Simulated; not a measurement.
# Ge2Sb2Te5: a line through a two-coordinate scan

One line of a two-coordinate grid on Ge2Sb2Te5 (P-3m1, No. 164; 9 atoms in the cell): lattice constant a (and b) is varied, at lattice constant c = 17.701 Å.

Program: an electronic-structure code. Level of theory: DFT PBEsol, scalar-relativistic, plane waves, PAW. These are calculated values, not measurements.

16 further runs of the same task are left out: 16 set aside as unsound or not needed.

### 1 The system as given

Symmetry: P-3m1, No. 164, trigonal system. Conventional cell: a = 4.202 Å, b = 4.202 Å, c = 17.130 Å, α = 90.00°, β = 90.00°, γ = 120.00°. Ge (site symmetry 3m) is surrounded by 6 Te at 2.81 to 3.17 Å. Around Sb (site symmetry 3m) lie 6 Te at 2.99 to 3.14 Å. Te (site symmetry -3m) is surrounded by 6 Sb at 3.14 Å. Te (site symmetry 3m) has 3 Sb at 2.99 Å and 3 Ge at 3.17 Å as nearest neighbours. Around Te (site symmetry 3m) lie 3 Ge at 2.81 Å.

Coordinates:

```cif
data_structure
_symmetry_space_group_name_H-M 'P-3m1'
_symmetry_Int_Tables_number 164
_cell_length_a 4.2024
_cell_length_b 4.2024
_cell_length_c 17.1305
_cell_angle_alpha 90.000
_cell_angle_beta 90.000
_cell_angle_gamma 120.000
_cell_volume 261.99
loop_
_atom_site_label
_atom_site_type_symbol
_atom_site_symmetry_multiplicity
_atom_site_Wyckoff_symbol
_atom_site_fract_x
_atom_site_fract_y
_atom_site_fract_z
_atom_site_occupancy
Ge1 Ge 2 c 0.00000 0.00000 0.33774 1
Sb1 Sb 2 d 0.33333 0.66667 0.11665 1
Te1 Te 1 a 0.00000 0.00000 0.00000 1
Te2 Te 2 d 0.33333 0.66667 0.78140 1
Te3 Te 2 d 0.33333 0.66667 0.42022 1
```

It goes back to an entry of the Materials Project, which need not be the stable form.

This cell was relaxed beforehand with the same method: volume 29.11 Å³/atom, gap on the mesh 0.06 eV.

### 2 What is varied

The energy is mapped over the lattice constants a and c of the conventional cell.

The axes are (1) lattice constant a (and b): 7 values from 4.076 to 4.328 Å; (2) lattice constant c: 7 values from 16.274 to 17.987 Å.

Nothing else is relaxed (fractional coordinates fixed). Energies count from the relaxed crystal. Points are written as (first, second).

### 3 The run at (4.076 Å, 17.701 Å)

input.yaml

```yaml
crystal:
  lattice:
    - [4.0763, 0.0, 0.0]
    - [-2.03815, 3.5301793534, 0.0]
    - [0.0, 0.0, 17.7015]
  atoms:
    - { symbol: Ge, position: [0.0, 0.0, 0.3377431858] }
    - { symbol: Ge, position: [0.0, 0.0, 0.6622568142] }
    - { symbol: Sb, position: [0.3333333333, 0.6666666667, 0.1166512047] }
    - { symbol: Sb, position: [0.6666666667, 0.3333333333, 0.8833487953] }
    - { symbol: Te, position: [0.0, 0.0, 0.0] }
    - { symbol: Te, position: [0.3333333333, 0.6666666667, 0.7813977855] }
    - { symbol: Te, position: [0.6666666667, 0.3333333333, 0.2186022145] }
    - { symbol: Te, position: [0.3333333333, 0.6666666667, 0.420221294] }
    - { symbol: Te, position: [0.6666666667, 0.3333333333, 0.579778706] }
basis:
  ecutwfc: 420
kpoints:
  mp_grid: { grid: [9, 9, 2] }
hamiltonian:
  xc: pbesol
  pseudopotentials: { kind: paw, paw: { folder: soft_1 } }
scf:
  occupations: { method: gaussian, width: 0.03 }
output:
  forces: true
  stress: true
  eigenvalues: true
```

Command:

```
> dft run input.yaml --threads 2 --pin off --max-ram 4096MiB --backend cpu --events-out ev --progress --plain --runs-dir out
```

The log of the run:

```text
Warning: <dir> the record states the generating functional pbe (its physics header spells it `PBE`), which answers neither for hamiltonian.xc's functional nor for the pbesol family's — results may be inconsistent (PPs are generated against a specific XC)
Warning: <dir> the record states the generating functional pbe (its physics header spells it `PBE`), which answers neither for hamiltonian.xc's functional nor for the pbesol family's — results may be inconsistent (PPs are generated against a specific XC)
Warning: <dir> the record states the generating functional pbe (its physics header spells it `PBE`), which answers neither for hamiltonian.xc's functional nor for the pbesol family's — results may be inconsistent (PPs are generated against a specific XC)
Warning: RAYON_NUM_THREADS=2 ignored (pool sized by the plan → 2); use --threads N
Engine: dft, aarch64-unknown-linux-gnu
Pseudopotentials: kind: paw
Pseudopotential: Ge, paw, valence charge 14, recommended cutoff 420 eV (normal), <dir>
Pseudopotential: Sb, paw, valence charge 15, recommended cutoff 420 eV (normal), <dir>
Pseudopotential: Te, paw, valence charge 16, recommended cutoff 420 eV (normal), <dir>
Functional definition: PBEsol
  exchange = pbesol_x
  correlation = pbesol_c
Crystal: 9 atoms, lattice volume = 254.726 Å³
Basis set: ecut = 420 eV, 4955 PW (Γ), exchange–correlation on 60×60×240 points (8 copies of the dense FFT grid, shifted against one another)
Bands: 83, of which v1, the nominal top of the filled ones, is band 69 counted from 1 (68 counted from 0)
Symmetry: 12 space group operations
Space group: P-3m1 (ITA 164), of the structure as read, at distance tolerance 6.3e-5 Å
k-points: 24 of 162
Non-local potential: Ge, projectors of the file, l = 0: 2, l = 1: 2, l = 2: 3, l = 3: 1
Non-local potential: Sb, projectors of the file, l = 0: 2, l = 1: 2, l = 2: 2, l = 3: 1
Non-local potential: Te, projectors of the file, l = 0: 2, l = 1: 2, l = 2: 2, l = 3: 1
PAW form: soft (Blöchl's): semilocal exchange-correlation on the pseudo side does not see the compensation charge
PAW frozen core: Ge, regenerated for the run's functional, and the local potential with it (the file was generated under x = pbe(κ = 0.804, μ = 0.2195149727645171), c = pbe(β = 0.06672455060314922))
PAW frozen core: Sb, regenerated for the run's functional, and the local potential with it (the file was generated under x = pbe(κ = 0.804, μ = 0.2195149727645171), c = pbe(β = 0.06672455060314922))
PAW frozen core: Te, regenerated for the run's functional, and the local potential with it (the file was generated under x = pbe(κ = 0.804, μ = 0.2195149727645171), c = pbe(β = 0.06672455060314922))
PAW one-centre angular grid: Ge, 590 points (default); XC on 64 Gauss nodes
PAW one-centre angular grid: Sb, 590 points (default); XC on 64 Gauss nodes
PAW one-centre angular grid: Te, 590 points (default); XC on 64 Gauss nodes
Initial density: superposition of atomic densities (chi_scale 0.1, normalization cell, long waves kept (reshape's long-wave potential 0.07 eV rms))
Initial wavefunctions: pseudopotential atomic-orbital guess
Functional: x = pbesol(κ = 0.804, μ = 0.12345679012345678), c = pbesol(β = 0.046)
SCF iter   1: F=—  HF=-55832.358818 eV  |F-HF|=—  |Δ(HF+E_count)|=         —  Δρ=1.62e-2  dr2=3.30e0  ethr=3.10e-3  ⟨swp⟩=6.4  Hψ=7616  notcnv=0  defer=3
preconditioner: auto → Kerker (q_TF=auto, 2.463 Å⁻¹)  [metal: Δε(μ)=0.031 eV  Ē_g=8.541 eV  σ=0.030 eV  W_gap=0.48  n_scr=66 (ndim 8)  ℏωp=16.1 eV  f_vac=0.003  D(μ)=1.97/eV (n_scr^D=6)]
SCF iter   2: F=—  HF=-55832.201677 eV  |F-HF|=—  |Δ(HF+E_count)|=   1.57e-1  Δρ=1.05e-2  dr2=1.80e0  ethr=2.39e-3  ⟨swp⟩=1.0  Hψ=2304  notcnv=0  defer=34
preconditioner: auto → Resta (q_TF=auto, 2.463 Å⁻¹)  ε∞=4.6  [insulator: Δε(μ)=0.082 eV  Ē_g=8.538 eV  σ=0.030 eV  W_gap=0.71  n_scr=66 (ndim 8)  ℏωp=16.1 eV  f_vac=0.003  D(μ)=1.54/eV (n_scr^D=4)  ε∞_Penn≈4.6]
SCF iter   3: F=—  HF=-55832.051668 eV  |F-HF|=—  |Δ(HF+E_count)|=   1.50e-1  Δρ=2.77e-3  dr2=7.61e-2  ethr=1.30e-3  ⟨swp⟩=2.6  Hψ=2198  notcnv=0  defer=89
SCF iter   4: F=—  HF=-55832.043342 eV  |F-HF|=—  |Δ(HF+E_count)|=   8.33e-3  Δρ=9.57e-4  dr2=4.31e-3  ethr=5.52e-5  ⟨swp⟩=2.2  Hψ=3295  notcnv=0  defer=176
SCF iter   5: F=—  HF=-55832.042856 eV  |F-HF|=—  |Δ(HF+E_count)|=   4.87e-4  Δρ=4.24e-4  dr2=1.34e-3  ethr=3.12e-6  ⟨swp⟩=2.0  Hψ=2645  notcnv=0  defer=104
automatic band count: iteration 5 solves 80 bands in place of 83: the levels show a gap, and the empty bands left out lie too high to hold charge; the band table lists the bands solved (type scf.n_extra_bands for more)
SCF iter   6: F=—  HF=-55832.042764 eV  |F-HF|=—  |Δ(HF+E_count)|=   9.16e-5  Δρ=1.27e-4  dr2=1.37e-4  ethr=9.70e-7  ⟨swp⟩=2.0  Hψ=2632  notcnv=0  defer=104
SCF iter   7: F=—  HF=-55832.042775 eV  |F-HF|=—  |Δ(HF+E_count)|=   1.11e-5  Δρ=3.53e-5  dr2=4.74e-6  ethr=9.92e-8  ⟨swp⟩=2.3  Hψ=2568  notcnv=0  defer=104
SCF iter   8: F=—  HF=-55832.042795 eV  |F-HF|=—  |Δ(HF+E_count)|=   1.95e-5  Δρ=1.11e-5  dr2=5.36e-7  ethr=3.43e-9  ⟨swp⟩=2.0  Hψ=3478  notcnv=0  defer=104
SCF iter   9: F=-55832.042795 eV  HF=-55832.042795 eV  |F-HF|=8.11e-9  |Δ(HF+E_count)|=   1.32e-7  Δρ=2.88e-6  dr2=2.93e-8  ethr=7.25e-11  ⟨swp⟩=12.5  Hψ=9740  notcnv=0
SCF 1 converged in 9 iterations: F = -55832.042795 eV  dr2 = 2.93e-8
SCF converged after 9 iterations
Free energy (F): -55832.042795 eV
Harris-Foulkes:  -55832.042795 eV  (|F-HF|=8.11e-9)
Internal energy: -55832.040553 eV  (E = F + TS)
E sigma→0 (E₀):  -55832.041674 eV
Entropy (-TS):   -0.002242 eV (-0.249 meV/atom)
Fermi energy:    10.279010 eV
--- Per-component energies (eV) ---
  E_band       = -1819.843879
  E_kinetic    = 1374.220635
  E_local      = -15123.379806  (includes V_loc(G=0)·N_el)
  E_nonlocal   = 1550.432978
  E_hartree    = 7226.569311
  E_xc         = -951.284920
  E_vxc        = -827.140184  (∫ρ·V_xc dr)
  E_paw        = -35829.979896  (= ΣΔE_a)
  E_vpaw       = -3247.106757  (= ΣTr[D̂ρ^β])
  E_aug_tail   = 0.000729  (compensation charges beyond the density's cutoff)
  E_ewald      = -14082.993224
  E_core_change = 4.373642  (= ΣΔE_core)
  E_smearing   = -0.002242  (= −TS)
  E_closure    = -0.000000  (closes the sum)
  Σ components = -55832.042795   (vs F -55832.042795, Δ=0.00e0)
--- Forces (eV/Å), atoms counted from 1 ---
  atom   1  Ge     0.00000000     0.00000000    -0.05125329
  atom   2  Ge     0.00000000    -0.00000000     0.05125329
  atom   3  Sb     0.00000000     0.00000000    -0.11812810
  atom   4  Sb     0.00000000    -0.00000000     0.11812810
  atom   5  Te    -0.00000000     0.00000000     0.00000000
  atom   6  Te     0.00000000     0.00000000    -0.12871462
  atom   7  Te     0.00000000    -0.00000000     0.12871462
  atom   8  Te    -0.00000000    -0.00000000     0.01075243
  atom   9  Te    -0.00000000     0.00000000    -0.01075243
  max |Σ_I F_I| component: 5.55e-17 eV/Å
--- Stress (GPa, compression-positive) ---
        2.128660       0.000000      -0.000000
        0.000000       2.128660       0.000000
       -0.000000       0.000000       0.190453
  P = ⅓ Tr σ = 1.4826 GPa (14.826 kbar)
--- Band table (eV; the first three rows and the last of 24) ---
  k-point 0: bands = ["-27.1685", "-27.1685", "-27.1654", "-27.1654", "-27.1654", "-27.1654", "-27.1514", "-27.1514", "-27.1514", "-27.1514", "-26.9003", "-26.8846", "-26.8846", "-26.8332", "-26.8332", "-26.7958", "-26.7958", "-26.7944", "-26.7944", "-26.7813", "-26.7813", "-26.7778", "-26.7778", "-26.7751", "-26.7747", "-19.5049", "-19.5044", "-19.5011", "-19.5011", "-19.5004", "-19.5004", "-19.4942", "-19.4942", "-19.4942", "-19.4942", "-14.6212", "-14.6212", "-14.6212", "-14.6212", "-14.6085", "-14.6085", "-14.6085", "-14.6085", "-14.6053", "-14.6053", "-3.6704", "-3.3324", "-2.9059", "-2.2372", "-2.0120", "0.5910", "1.6888", "3.5687", "3.7710", "7.0981", "7.8087", "8.2295", "8.2295", "8.3459", "8.3459", "8.6804", "8.6804", "8.8351", "8.8351", "9.0450", "9.0450", "9.2688", "9.5248", "10.5867", "10.5867", "10.6061", "10.9474", "11.4577", "11.4577", "11.7749", "12.1950", "12.1950", "12.4394", "12.7376", "12.7704"]
  k-point 1: bands = ["-27.1685", "-27.1685", "-27.1654", "-27.1654", "-27.1654", "-27.1654", "-27.1514", "-27.1514", "-27.1514", "-27.1514", "-26.9003", "-26.8846", "-26.8846", "-26.8332", "-26.8332", "-26.7958", "-26.7958", "-26.7944", "-26.7944", "-26.7813", "-26.7813", "-26.7778", "-26.7778", "-26.7751", "-26.7747", "-19.5049", "-19.5044", "-19.5011", "-19.5011", "-19.5004", "-19.5004", "-19.4942", "-19.4942", "-19.4942", "-19.4942", "-14.6212", "-14.6212", "-14.6212", "-14.6212", "-14.6085", "-14.6085", "-14.6085", "-14.6085", "-14.6053", "-14.6053", "-3.6557", "-3.3913", "-2.6937", "-2.5571", "-1.8372", "0.4709", "1.9914", "2.9286", "4.3071", "6.7146", "8.2294", "8.2294", "8.3478", "8.3478", "8.5601", "8.5901", "8.6550", "8.6550", "8.9122", "8.9122", "8.9860", "8.9860", "9.7717", "10.5312", "10.6280", "10.6280", "10.9927", "11.3469", "11.3469", "11.7814", "12.3792", "12.4524", "12.4524", "12.5790", "12.5790"]
  k-point 2: bands = ["-27.1683", "-27.1683", "-27.1655", "-27.1655", "-27.1654", "-27.1654", "-27.1514", "-27.1514", "-27.1510", "-27.1510", "-26.9001", "-26.8847", "-26.8846", "-26.8332", "-26.8328", "-26.7958", "-26.7955", "-26.7944", "-26.7940", "-26.7815", "-26.7815", "-26.7782", "-26.7777", "-26.7749", "-26.7744", "-19.5044", "-19.5039", "-19.5018", "-19.5011", "-19.5011", "-19.5003", "-19.4943", "-19.4942", "-19.4934", "-19.4933", "-14.6217", "-14.6217", "-14.6208", "-14.6208", "-14.6087", "-14.6087", "-14.6084", "-14.6084", "-14.6050", "-14.6049", "-3.5435", "-3.2102", "-2.7876", "-2.1268", "-1.9210", "0.6483", "1.7201", "3.4153", "3.6539", "6.7111", "7.1453", "7.2520", "7.5317", "7.8190", "7.9217", "8.0123", "8.4176", "8.5203", "8.6431", "9.0038", "9.1082", "9.3198", "9.8347", "10.3819", "10.7966", "10.9095", "11.1437", "11.5723", "11.7440", "12.0800", "12.3947", "12.6811", "12.8386", "12.8389", "13.0666"]
  k-point 23: bands = ["-27.1666", "-27.1666", "-27.1662", "-27.1662", "-27.1661", "-27.1661", "-27.1495", "-27.1495", "-27.1494", "-27.1494", "-26.8985", "-26.8854", "-26.8854", "-26.8312", "-26.8312", "-26.7946", "-26.7930", "-26.7930", "-26.7922", "-26.7834", "-26.7809", "-26.7809", "-26.7773", "-26.7724", "-26.7724", "-19.5051", "-19.5051", "-19.5042", "-19.5030", "-19.4996", "-19.4996", "-19.4903", "-19.4903", "-19.4899", "-19.4898", "-14.6238", "-14.6238", "-14.6198", "-14.6198", "-14.6092", "-14.6092", "-14.6089", "-14.6089", "-14.6024", "-14.6024", "-1.3558", "-1.3558", "-1.0957", "-0.9261", "-0.9261", "0.2720", "0.2720", "1.4492", "1.5289", "4.5205", "4.7298", "4.7298", "5.3258", "5.3987", "5.3987", "6.0835", "6.0835", "6.4224", "7.6113", "7.6113", "8.1852", "8.3280", "8.3280", "8.5425", "11.2116", "11.2116", "11.3240", "12.1801", "12.1801", "12.2163", "14.4443", "14.4443", "14.6445", "14.7640", "14.9558"]
```

Run time: 25 s. Hardware: 2 threads of Arm Neoverse N1, shared host; peak memory 0.77 GiB.

On the map this point reads 11.8 meV/atom.

### 4 The run at (4.118 Å, 17.701 Å)

Edit input.yaml of step 3 so:

```diff
@@ -2,4 +2,4 @@
   lattice:
-    - [4.0763, 0.0, 0.0]
-    - [-2.03815, 3.5301793534, 0.0]
+    - [4.1183, 0.0, 0.0]
+    - [-2.05915, 3.5665524204, 0.0]
     - [0.0, 0.0, 17.7015]
```

Command:

```
> dft run input.yaml --threads 2 --pin off --max-ram 4096MiB --backend cpu --events-out ev --progress --plain --runs-dir out
```

The log of the run, shortened:

```text
[...]
SCF converged after 9 iterations
Free energy (F): -55832.092394 eV
[...]
E sigma→0 (E₀):  -55832.091887 eV
Entropy (-TS):   -0.001012 eV (-0.112 meV/atom)
Fermi energy:    9.963672 eV
[...]
--- Forces (eV/Å), atoms counted from 1 ---
  atom   1  Ge    -0.00000000    -0.00000000     0.02722432
  atom   2  Ge    -0.00000000     0.00000000    -0.02722432
  atom   3  Sb     0.00000000    -0.00000000    -0.04721643
  atom   4  Sb     0.00000000     0.00000000     0.04721643
  atom   5  Te    -0.00000000     0.00000000     0.00000000
  atom   6  Te     0.00000000    -0.00000000    -0.00936103
  atom   7  Te     0.00000000     0.00000000     0.00936103
  atom   8  Te    -0.00000000     0.00000000    -0.08470334
[...]
--- Stress (GPa, compression-positive) ---
        0.868795      -0.000000      -0.000000
       -0.000000       0.868795       0.000000
        0.000000       0.000000      -0.853940
  P = ⅓ Tr σ = 0.2945 GPa (2.945 kbar)
--- Band table (eV; the first three rows and the last of 24) ---
[...]
```

Run time: 25 s. Hardware: 2 threads of Arm Neoverse N1, shared host; peak memory 0.78 GiB.

On the map this point reads 6.3 meV/atom.

### 5 Grid point (4.160 Å, 17.701 Å)

Edit input.yaml of step 4 so:

```diff
@@ -2,4 +2,4 @@
   lattice:
-    - [4.1183, 0.0, 0.0]
-    - [-2.05915, 3.5665524204, 0.0]
+    - [4.1603, 0.0, 0.0]
+    - [-2.08015, 3.6029254874, 0.0]
     - [0.0, 0.0, 17.7015]
```

Command:

```
> dft run input.yaml --threads 2 --pin off --max-ram 4096MiB --backend cpu --events-out ev --progress --plain --runs-dir out
```

The log of the run, shortened:

```text
[...]
SCF converged after 11 iterations
Free energy (F): -55832.102065 eV
[...]
E sigma→0 (E₀):  -55832.101140 eV
Entropy (-TS):   -0.001849 eV (-0.205 meV/atom)
Fermi energy:    9.658165 eV
[...]
--- Forces (eV/Å), atoms counted from 1 ---
  atom   1  Ge     0.00000000    -0.00000000     0.10645039
  atom   2  Ge    -0.00000000     0.00000000    -0.10645039
  atom   3  Sb    -0.00000000    -0.00000000     0.03023952
  atom   4  Sb    -0.00000000    -0.00000000    -0.03023952
  atom   5  Te     0.00000000     0.00000000     0.00000000
  atom   6  Te     0.00000000     0.00000000     0.12648979
  atom   7  Te     0.00000000     0.00000000    -0.12648979
  atom   8  Te     0.00000000     0.00000000    -0.18104251
[...]
--- Stress (GPa, compression-positive) ---
       -0.225385      -0.000000       0.000000
        0.000000      -0.225385       0.000000
       -0.000000       0.000000      -1.777397
  P = ⅓ Tr σ = -0.7427 GPa (-7.427 kbar)
--- Band table (eV; the first three rows and the last of 24) ---
[...]
```

It took 30 s on 2 threads of Arm Neoverse N1, shared host; peak memory 0.79 GiB.

On the map this point reads 5.2 meV/atom.

### 6 Point (4.202 Å, 17.701 Å)

Edit input.yaml of step 5 so:

```diff
@@ -2,4 +2,4 @@
   lattice:
-    - [4.1603, 0.0, 0.0]
-    - [-2.08015, 3.6029254874, 0.0]
+    - [4.2023717131, 0.0, 0.0]
+    - [-2.1011858565, 3.6393606597, 0.0]
     - [0.0, 0.0, 17.7015]
@@ -28 +28,5 @@
   eigenvalues: true
+  write_density: true
+  write_potential: true
+  elf: true
+  volumetric_format: npy
```

Command:

```
> dft run input.yaml --threads 2 --pin off --max-ram 4096MiB --backend cpu --events-out ev --progress --plain --runs-dir out
```

The log of the run, shortened:

```text
[...]
SCF converged after 9 iterations
Free energy (F): -55832.076937 eV
[...]
E sigma→0 (E₀):  -55832.076512 eV
Entropy (-TS):   -0.000851 eV (-0.095 meV/atom)
Fermi energy:    9.344435 eV
[...]
--- Forces (eV/Å), atoms counted from 1 ---
  atom   1  Ge     0.00000000     0.00000000     0.17046431
  atom   2  Ge     0.00000000    -0.00000000    -0.17046431
  atom   3  Sb     0.00000000     0.00000000     0.08766074
  atom   4  Sb     0.00000000    -0.00000000    -0.08766074
  atom   5  Te    -0.00000000     0.00000000     0.00000000
  atom   6  Te     0.00000000     0.00000000     0.23921771
  atom   7  Te    -0.00000000    -0.00000000    -0.23921771
  atom   8  Te     0.00000000    -0.00000000    -0.25449155
[...]
--- Stress (GPa, compression-positive) ---
       -1.286458      -0.000000       0.000000
       -0.000000      -1.286458       0.000000
        0.000000      -0.000000      -2.558095
  P = ⅓ Tr σ = -1.7103 GPa (-17.103 kbar)
--- Band table (eV; the first three rows and the last of 24) ---
[...]
```

Run time: 40 s. Hardware: 2 threads of Arm Neoverse N1, shared host; peak memory 0.79 GiB.

Density in a lattice plane of the grid's cell (edges 4.20 and 17.70 Å, at 0.000 of the third edge), which holds Ge and Te.

Ten even steps from '0' (0.01 e/Å³) to '9' (31.40 e/Å³):
```
000000
000000
000000
000000
000000
000000
900000
000000
000000
000000
000000
000000
900000
000000
000000
000000
000000
000000
000000
600000
```
Columns run along the first of these edges and rows up along the second, over one cell in 6 and 20 even steps from the bottom left corner. Atoms in the plane (fractional): Ge at (0.00, 0.34), Ge at (0.00, 0.66), Te at (0.00, 0.00).

ELF in the same plane.

Values, 12 rows by 6 columns:
```
0.47 0.35 0.32 0.42 0.32 0.35
0.02 0.11 0.42 0.59 0.42 0.11
0.31 0.19 0.44 0.62 0.44 0.19
0.78 0.44 0.33 0.13 0.33 0.44
0.23 0.29 0.58 0.58 0.58 0.29
0.01 0.03 0.11 0.16 0.11 0.03
0.23 0.29 0.58 0.58 0.58 0.29
0.78 0.44 0.33 0.13 0.33 0.44
0.31 0.19 0.44 0.62 0.44 0.19
0.02 0.11 0.42 0.59 0.42 0.11
0.47 0.35 0.32 0.42 0.32 0.35
0.09 0.32 0.59 0.08 0.59 0.32
```
Columns run along the first of these edges and rows up along the second, over one cell in 6 and 12 even steps from the bottom left corner. Atoms in the plane (fractional): Ge at (0.00, 0.34), Ge at (0.00, 0.66), Te at (0.00, 0.00).

Both are smooth fields of the valence electrons: close to the nuclei they are not physical.

Outside the cores ELF peaks at 0.73 beside Te, off the lines to its neighbours, 1.3 Å from Te; 0.69 on the Te–Ge line, 1.3 Å from Te; 0.65 on the Te–Sb line, 1.3 Å from Te.

That is 8.0 meV/atom from the zero.

(Continued in part 2 of 2.)
